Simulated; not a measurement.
# GaAsH (quartet): PBE, BLYP, r2SCAN, B97M-V, PBE0, B3LYP, wB97M-V, B2PLYP over vertical spin and charge gaps, def2-QZVPP, part 2 of 3

Gaussian basis; def2-QZVPP, all electrons in the functionals, frozen cores in the correlation of double hybrids and RPA. The steps go on from the part before.

## Step 14: B97M-V, charge 0, quartet

in.yaml reads:

```yaml
crystal:
  periodic: [false, false, false]
  atoms:
    - {symbol: Ga, position_ang: [0.000000, -0.505457, 0.594301]}
    - {symbol: As, position_ang: [0.000000, -0.435519, -1.914688]}
    - {symbol: H, position_ang: [0.000000, 0.940976, 1.320387]}
basis:
  gaussian: {orbitals: "def2-QZVPP.json"}
magnetization: {spin_polarized: true, initial_magnetization: 3}
hamiltonian: {xc: {name: B97M-V}}
```

Started as:

```sh
dft run in.yaml --threads 1 --pin off --events-out ev --progress --plain --max-ram 2393MiB
```

Output, cut to the lines that bear on the results:

```text
Functional definition: B97M-V
  name "B97M-V"
  cite "Mardirossian & Head-Gordon, J. Chem. Phys. 142, 074111 (2015) doi:10.1063/1.4907719"
  cite "Becke, J. Chem. Phys. 107, 8554 (1997) doi:10.1063/1.475007"
  cite "Vydrov & Van Voorhis, J. Chem. Phys. 133, 244103 (2010) doi:10.1063/1.3521275"
  # Of w^i u^j: cxij and so on, Table III.
[...]
  gx(w, u) = cx00 + cx01*u + cx02*u^2 + (cx10 + cx11*u)*w
[...]
      + integral(e_c_pw_mod_opposite_spin*gos(b97_w_opposite, b97_u_opposite)) + vv10(b, c)
1062 factors; their error is unknown
[...]
mean field -113214.54436791 eV, -4160.5577659464 hartree, gradient 5.2e-5 eV, S^2 3.756791; 3 other end points of the search recorded, 0 dependent functions left out
reference -113214.54442698 eV, -4160.5577681171 hartree; 34, 31 occupied and 174, 177 virtual orbitals, 1062 factors
Total energy: -113214.54442698 eV, -4160.5577681171 hartree
```

Wall time 47 s (1 thread of Arm Neoverse V2, shared host); peak memory 0.57 GiB.

From the report: ⟨S²⟩ of the determinant 3.757 (pure quartet: 3.75).

## Step 15: B97M-V, charge 0, sextet

Edit in.yaml of step 14 so:

```diff
@@ -8,3 +8,3 @@
   gaussian: {orbitals: "def2-QZVPP.json"}
-magnetization: {spin_polarized: true, initial_magnetization: 3}
+magnetization: {spin_polarized: true, initial_magnetization: 5}
 hamiltonian: {xc: {name: B97M-V}}
```

The command is unchanged.

Output, cut to the lines that bear on the results:

```text
Functional definition: B97M-V
  name "B97M-V"
  cite "Mardirossian & Head-Gordon, J. Chem. Phys. 142, 074111 (2015) doi:10.1063/1.4907719"
  cite "Becke, J. Chem. Phys. 107, 8554 (1997) doi:10.1063/1.475007"
  cite "Vydrov & Van Voorhis, J. Chem. Phys. 133, 244103 (2010) doi:10.1063/1.3521275"
  # Of w^i u^j: cxij and so on, Table III.
[...]
  gx(w, u) = cx00 + cx01*u + cx02*u^2 + (cx10 + cx11*u)*w
[...]
      + integral(e_c_pw_mod_opposite_spin*gos(b97_w_opposite, b97_u_opposite)) + vv10(b, c)
1062 factors; their error is unknown
[...]
mean field -113210.97886781 eV, -4160.4267362343 hartree, gradient 2.7e-5 eV, S^2 8.755020; 0 other end points of the search recorded, 0 dependent functions left out
reference -113210.97892969 eV, -4160.4267385085 hartree; 35, 30 occupied and 173, 178 virtual orbitals, 1062 factors
Total energy: -113210.97892969 eV, -4160.4267385085 hartree
```

Wall time 26 s (1 thread of Arm Neoverse V2, shared host); peak memory 0.39 GiB.

From the report: ⟨S²⟩ of the determinant 8.755 (pure sextet: 8.75).

From charge 0, quartet: +82.2 kcal/mol.

## Step 16: B97M-V, charge 1, triplet

Edit in.yaml of step 15 so:

```diff
@@ -8,3 +8,4 @@
   gaussian: {orbitals: "def2-QZVPP.json"}
-magnetization: {spin_polarized: true, initial_magnetization: 5}
+total_charge: 1
+magnetization: {spin_polarized: true, initial_magnetization: 2}
 hamiltonian: {xc: {name: B97M-V}}
```

Same command.

Output, cut to the lines that bear on the results:

```text
Functional definition: B97M-V
  name "B97M-V"
  cite "Mardirossian & Head-Gordon, J. Chem. Phys. 142, 074111 (2015) doi:10.1063/1.4907719"
  cite "Becke, J. Chem. Phys. 107, 8554 (1997) doi:10.1063/1.475007"
  cite "Vydrov & Van Voorhis, J. Chem. Phys. 133, 244103 (2010) doi:10.1063/1.3521275"
  # Of w^i u^j: cxij and so on, Table III.
[...]
  gx(w, u) = cx00 + cx01*u + cx02*u^2 + (cx10 + cx11*u)*w
[...]
      + integral(e_c_pw_mod_opposite_spin*gos(b97_w_opposite, b97_u_opposite)) + vv10(b, c)
1062 factors; their error is unknown
[...]
mean field -113207.20597729 eV, -4160.2880850653 hartree, gradient 4.4e-5 eV, S^2 2.022473; 6 other end points of the search recorded, 0 dependent functions left out
reference -113207.20604062 eV, -4160.2880873925 hartree; 33, 31 occupied and 175, 177 virtual orbitals, 1062 factors
Total energy: -113207.20604062 eV, -4160.2880873925 hartree
```

It took 69 s on 1 thread of Arm Neoverse V2, shared host; peak memory 0.58 GiB.

From the report: ⟨S²⟩ of the determinant 2.022 (pure triplet: 2.00).

From charge 0, quartet: +169.2 kcal/mol.

## Step 17: B97M-V, charge 1, quintet

Edit in.yaml of step 16 so:

```diff
@@ -9,3 +9,3 @@
 total_charge: 1
-magnetization: {spin_polarized: true, initial_magnetization: 2}
+magnetization: {spin_polarized: true, initial_magnetization: 4}
 hamiltonian: {xc: {name: B97M-V}}
```

The command is unchanged.

Output, cut to the lines that bear on the results:

```text
Functional definition: B97M-V
  name "B97M-V"
  cite "Mardirossian & Head-Gordon, J. Chem. Phys. 142, 074111 (2015) doi:10.1063/1.4907719"
  cite "Becke, J. Chem. Phys. 107, 8554 (1997) doi:10.1063/1.475007"
  cite "Vydrov & Van Voorhis, J. Chem. Phys. 133, 244103 (2010) doi:10.1063/1.3521275"
  # Of w^i u^j: cxij and so on, Table III.
[...]
  gx(w, u) = cx00 + cx01*u + cx02*u^2 + (cx10 + cx11*u)*w
[...]
      + integral(e_c_pw_mod_opposite_spin*gos(b97_w_opposite, b97_u_opposite)) + vv10(b, c)
1062 factors; their error is unknown
[...]
mean field -113205.44890653 eV, -4160.2235139056 hartree, gradient 3.8e-5 eV, S^2 6.006178; 0 other end points of the search recorded, 0 dependent functions left out
reference -113205.44897402 eV, -4160.2235163858 hartree; 34, 30 occupied and 174, 178 virtual orbitals, 1062 factors
Total energy: -113205.44897402 eV, -4160.2235163858 hartree
```

It took 27 s on 1 thread of Arm Neoverse V2, shared host; peak memory 0.38 GiB.

From the report: ⟨S²⟩ of the determinant 6.006 (pure quintet: 6.00).

From charge 0, quartet: +209.7 kcal/mol.

## Step 18: PBE0, charge 0, quartet

Edit in.yaml of step 17 so:

```diff
@@ -8,4 +8,4 @@
   gaussian: {orbitals: "def2-QZVPP.json"}
-total_charge: 1
-magnetization: {spin_polarized: true, initial_magnetization: 4}
-hamiltonian: {xc: {name: B97M-V}}
+magnetization: {spin_polarized: true, initial_magnetization: 3}
+hamiltonian: {xc: {name: PBE0}}
+output: {orbitals: {seedname: orbitals}}
```

The command is unchanged.

Output, cut to the lines that bear on the results:

```text
Functional definition: PBE0
  name "PBE0"
  cite "Adamo & Barone, J. Chem. Phys. 110, 6158 (1999) doi:10.1063/1.478522"
  cite "Perdew, Burke & Ernzerhof, Phys. Rev. Lett. 77, 3865 (1996) doi:10.1103/PhysRevLett.77.3865"
  parent pbe
[...]
1198 factors; their error is unknown
[...]
mean field -113221.78047132 eV, -4160.8236878417 hartree, gradient 6.5e-5 eV, S^2 3.758552; 1 other end points of the search recorded, 0 dependent functions left out
reference -113221.78050215 eV, -4160.8236889749 hartree; 34, 31 occupied and 174, 177 virtual orbitals, 1198 factors
Total energy: -113221.78050215 eV, -4160.8236889749 hartree
```

Wall time 12 s (1 thread of Arm Neoverse V2, shared host); peak memory 0.6 GiB.

From the report: ⟨S²⟩ of the determinant 3.759 (pure quartet: 3.75).

## Step 19: PBE0, charge 0, sextet

Edit in.yaml of step 18 so:

```diff
@@ -8,3 +8,3 @@
   gaussian: {orbitals: "def2-QZVPP.json"}
-magnetization: {spin_polarized: true, initial_magnetization: 3}
+magnetization: {spin_polarized: true, initial_magnetization: 5}
 hamiltonian: {xc: {name: PBE0}}
```

Launched as before.

Output, cut to the lines that bear on the results:

```text
Functional definition: PBE0
  name "PBE0"
  cite "Adamo & Barone, J. Chem. Phys. 110, 6158 (1999) doi:10.1063/1.478522"
  cite "Perdew, Burke & Ernzerhof, Phys. Rev. Lett. 77, 3865 (1996) doi:10.1103/PhysRevLett.77.3865"
  parent pbe
[...]
1198 factors; their error is unknown
[...]
mean field -113218.44310904 eV, -4160.7010420403 hartree, gradient 3.6e-5 eV, S^2 8.757015; 0 other end points of the search recorded, 0 dependent functions left out
reference -113218.44314201 eV, -4160.7010432519 hartree; 35, 30 occupied and 173, 178 virtual orbitals, 1198 factors
Total energy: -113218.44314201 eV, -4160.7010432519 hartree
```

Wall time 12 s (1 thread of Arm Neoverse V2, shared host); peak memory 0.61 GiB.

From the report: ⟨S²⟩ of the determinant 8.757 (pure sextet: 8.75).

From charge 0, quartet: +77.0 kcal/mol.

## Step 20: PBE0, charge 1, triplet

Edit in.yaml of step 19 so:

```diff
@@ -8,3 +8,4 @@
   gaussian: {orbitals: "def2-QZVPP.json"}
-magnetization: {spin_polarized: true, initial_magnetization: 5}
+total_charge: 1
+magnetization: {spin_polarized: true, initial_magnetization: 2}
 hamiltonian: {xc: {name: PBE0}}
```

Same command.

Output, cut to the lines that bear on the results:

```text
Functional definition: PBE0
  name "PBE0"
  cite "Adamo & Barone, J. Chem. Phys. 110, 6158 (1999) doi:10.1063/1.478522"
  cite "Perdew, Burke & Ernzerhof, Phys. Rev. Lett. 77, 3865 (1996) doi:10.1103/PhysRevLett.77.3865"
  parent pbe
[...]
1198 factors; their error is unknown
[...]
mean field -113214.33505461 eV, -4160.5500738244 hartree, gradient 3.6e-5 eV, S^2 2.041552; 2 other end points of the search recorded, 0 dependent functions left out
reference -113214.33508748 eV, -4160.5500750324 hartree; 33, 31 occupied and 175, 177 virtual orbitals, 1198 factors
Total energy: -113214.33508748 eV, -4160.5500750324 hartree
```

It took 16 s on 1 thread of Arm Neoverse V2, shared host; peak memory 0.59 GiB.

From the report: ⟨S²⟩ of the determinant 2.042 (pure triplet: 2.00).

From charge 0, quartet: +171.7 kcal/mol.

## Step 21: PBE0, charge 1, quintet

Edit in.yaml of step 20 so:

```diff
@@ -9,3 +9,3 @@
 total_charge: 1
-magnetization: {spin_polarized: true, initial_magnetization: 2}
+magnetization: {spin_polarized: true, initial_magnetization: 4}
 hamiltonian: {xc: {name: PBE0}}
```

The command is unchanged.

Output, cut to the lines that bear on the results:

```text
Functional definition: PBE0
  name "PBE0"
  cite "Adamo & Barone, J. Chem. Phys. 110, 6158 (1999) doi:10.1063/1.478522"
  cite "Perdew, Burke & Ernzerhof, Phys. Rev. Lett. 77, 3865 (1996) doi:10.1103/PhysRevLett.77.3865"
  parent pbe
[...]
1198 factors; their error is unknown
[...]
mean field -113212.77984902 eV, -4160.4929210730 hartree, gradient 1.9e-5 eV, S^2 6.011165; 0 other end points of the search recorded, 0 dependent functions left out
reference -113212.77988470 eV, -4160.4929223845 hartree; 34, 30 occupied and 174, 178 virtual orbitals, 1198 factors
Total energy: -113212.77988470 eV, -4160.4929223845 hartree
```

Run time: 11 s. Hardware: 1 thread of Arm Neoverse V2, shared host; peak memory 0.59 GiB.

From the report: ⟨S²⟩ of the determinant 6.011 (pure quintet: 6.00).

From charge 0, quartet: +207.6 kcal/mol.

## Step 22: B3LYP, charge 0, quartet

Edit in.yaml of step 21 so:

```diff
@@ -8,5 +8,3 @@
   gaussian: {orbitals: "def2-QZVPP.json"}
-total_charge: 1
-magnetization: {spin_polarized: true, initial_magnetization: 4}
-hamiltonian: {xc: {name: PBE0}}
-output: {orbitals: {seedname: orbitals}}
+magnetization: {spin_polarized: true, initial_magnetization: 3}
+hamiltonian: {xc: {name: B3LYP}}
```

Same command.

Output, cut to the lines that bear on the results:

```text
Functional definition: B3LYP
  name "B3LYP"
  cite "Stephens, Devlin, Chabalowski & Frisch, J. Phys. Chem. 98, 11623 (1994) doi:10.1021/j100096a001"
  cite "Becke, Phys. Rev. A 38, 3098 (1988) doi:10.1103/PhysRevA.38.3098"
  cite "Lee, Yang & Parr, Phys. Rev. B 37, 785 (1988) doi:10.1103/PhysRevB.37.785"
  cite "Vosko, Wilk & Nusair, Can. J. Phys. 58, 1200 (1980) doi:10.1139/p80-159"
[...]
1166 factors; their error is unknown
[...]
mean field -113238.68973051 eV, -4161.4450916556 hartree, gradient 3.4e-5 eV, S^2 3.756317; 1 other end points of the search recorded, 0 dependent functions left out
reference -113238.68994059 eV, -4161.4450993757 hartree; 34, 31 occupied and 174, 177 virtual orbitals, 1166 factors
Total energy: -113238.68994059 eV, -4161.4450993757 hartree
```

Wall time 14 s (1 thread of Arm Neoverse V2, shared host); peak memory 0.59 GiB.

From the report: ⟨S²⟩ of the determinant 3.756 (pure quartet: 3.75).

## Step 23: B3LYP, charge 0, sextet

Edit in.yaml of step 22 so:

```diff
@@ -8,3 +8,3 @@
   gaussian: {orbitals: "def2-QZVPP.json"}
-magnetization: {spin_polarized: true, initial_magnetization: 3}
+magnetization: {spin_polarized: true, initial_magnetization: 5}
 hamiltonian: {xc: {name: B3LYP}}
```

The command is unchanged.

Output, cut to the lines that bear on the results:

```text
Functional definition: B3LYP
  name "B3LYP"
  cite "Stephens, Devlin, Chabalowski & Frisch, J. Phys. Chem. 98, 11623 (1994) doi:10.1021/j100096a001"
  cite "Becke, Phys. Rev. A 38, 3098 (1988) doi:10.1103/PhysRevA.38.3098"
  cite "Lee, Yang & Parr, Phys. Rev. B 37, 785 (1988) doi:10.1103/PhysRevB.37.785"
  cite "Vosko, Wilk & Nusair, Can. J. Phys. 58, 1200 (1980) doi:10.1139/p80-159"
[...]
1166 factors; their error is unknown
[...]
mean field -113235.13267902 eV, -4161.3143724245 hartree, gradient 1.6e-5 eV, S^2 8.756092; 0 other end points of the search recorded, 0 dependent functions left out
reference -113235.13288534 eV, -4161.3143800064 hartree; 35, 30 occupied and 173, 178 virtual orbitals, 1166 factors
Total energy: -113235.13288534 eV, -4161.3143800064 hartree
```

Wall time 11 s (1 thread of Arm Neoverse V2, shared host); peak memory 0.6 GiB.

From the report: ⟨S²⟩ of the determinant 8.756 (pure sextet: 8.75).

From charge 0, quartet: +82.0 kcal/mol.

## Step 24: B3LYP, charge 1, triplet

Edit in.yaml of step 23 so:

```diff
@@ -8,3 +8,4 @@
   gaussian: {orbitals: "def2-QZVPP.json"}
-magnetization: {spin_polarized: true, initial_magnetization: 5}
+total_charge: 1
+magnetization: {spin_polarized: true, initial_magnetization: 2}
 hamiltonian: {xc: {name: B3LYP}}
```

The command is unchanged.

Output, cut to the lines that bear on the results:

```text
Functional definition: B3LYP
  name "B3LYP"
  cite "Stephens, Devlin, Chabalowski & Frisch, J. Phys. Chem. 98, 11623 (1994) doi:10.1021/j100096a001"
  cite "Becke, Phys. Rev. A 38, 3098 (1988) doi:10.1103/PhysRevA.38.3098"
  cite "Lee, Yang & Parr, Phys. Rev. B 37, 785 (1988) doi:10.1103/PhysRevB.37.785"
  cite "Vosko, Wilk & Nusair, Can. J. Phys. 58, 1200 (1980) doi:10.1139/p80-159"
[...]
1166 factors; their error is unknown
[...]
mean field -113231.27157836 eV, -4161.1724795923 hartree, gradient 1.3e-5 eV, S^2 2.023091; 2 other end points of the search recorded, 0 dependent functions left out
reference -113231.27179764 eV, -4161.1724876505 hartree; 33, 31 occupied and 175, 177 virtual orbitals, 1166 factors
Total energy: -113231.27179764 eV, -4161.1724876505 hartree
```

Wall time 17 s (1 thread of Arm Neoverse V2, shared host); peak memory 0.58 GiB.

From the report: ⟨S²⟩ of the determinant 2.023 (pure triplet: 2.00).

From charge 0, quartet: +171.1 kcal/mol.

## Step 25: B3LYP, charge 1, quintet

Edit in.yaml of step 24 so:

```diff
@@ -9,3 +9,3 @@
 total_charge: 1
-magnetization: {spin_polarized: true, initial_magnetization: 2}
+magnetization: {spin_polarized: true, initial_magnetization: 4}
 hamiltonian: {xc: {name: B3LYP}}
```

The command is unchanged.

Output, cut to the lines that bear on the results:

```text
Functional definition: B3LYP
  name "B3LYP"
  cite "Stephens, Devlin, Chabalowski & Frisch, J. Phys. Chem. 98, 11623 (1994) doi:10.1021/j100096a001"
  cite "Becke, Phys. Rev. A 38, 3098 (1988) doi:10.1103/PhysRevA.38.3098"
  cite "Lee, Yang & Parr, Phys. Rev. B 37, 785 (1988) doi:10.1103/PhysRevB.37.785"
  cite "Vosko, Wilk & Nusair, Can. J. Phys. 58, 1200 (1980) doi:10.1139/p80-159"
[...]
1166 factors; their error is unknown
[...]
mean field -113229.57514496 eV, -4161.1101368148 hartree, gradient 2.5e-5 eV, S^2 6.008984; 0 other end points of the search recorded, 0 dependent functions left out
reference -113229.57536558 eV, -4161.1101449224 hartree; 34, 30 occupied and 174, 178 virtual orbitals, 1166 factors
Total energy: -113229.57536558 eV, -4161.1101449224 hartree
```

Run time: 11 s. Hardware: 1 thread of Arm Neoverse V2, shared host; peak memory 0.58 GiB.

From the report: ⟨S²⟩ of the determinant 6.009 (pure quintet: 6.00).

From charge 0, quartet: +210.2 kcal/mol.

[end of part 2 of 3]
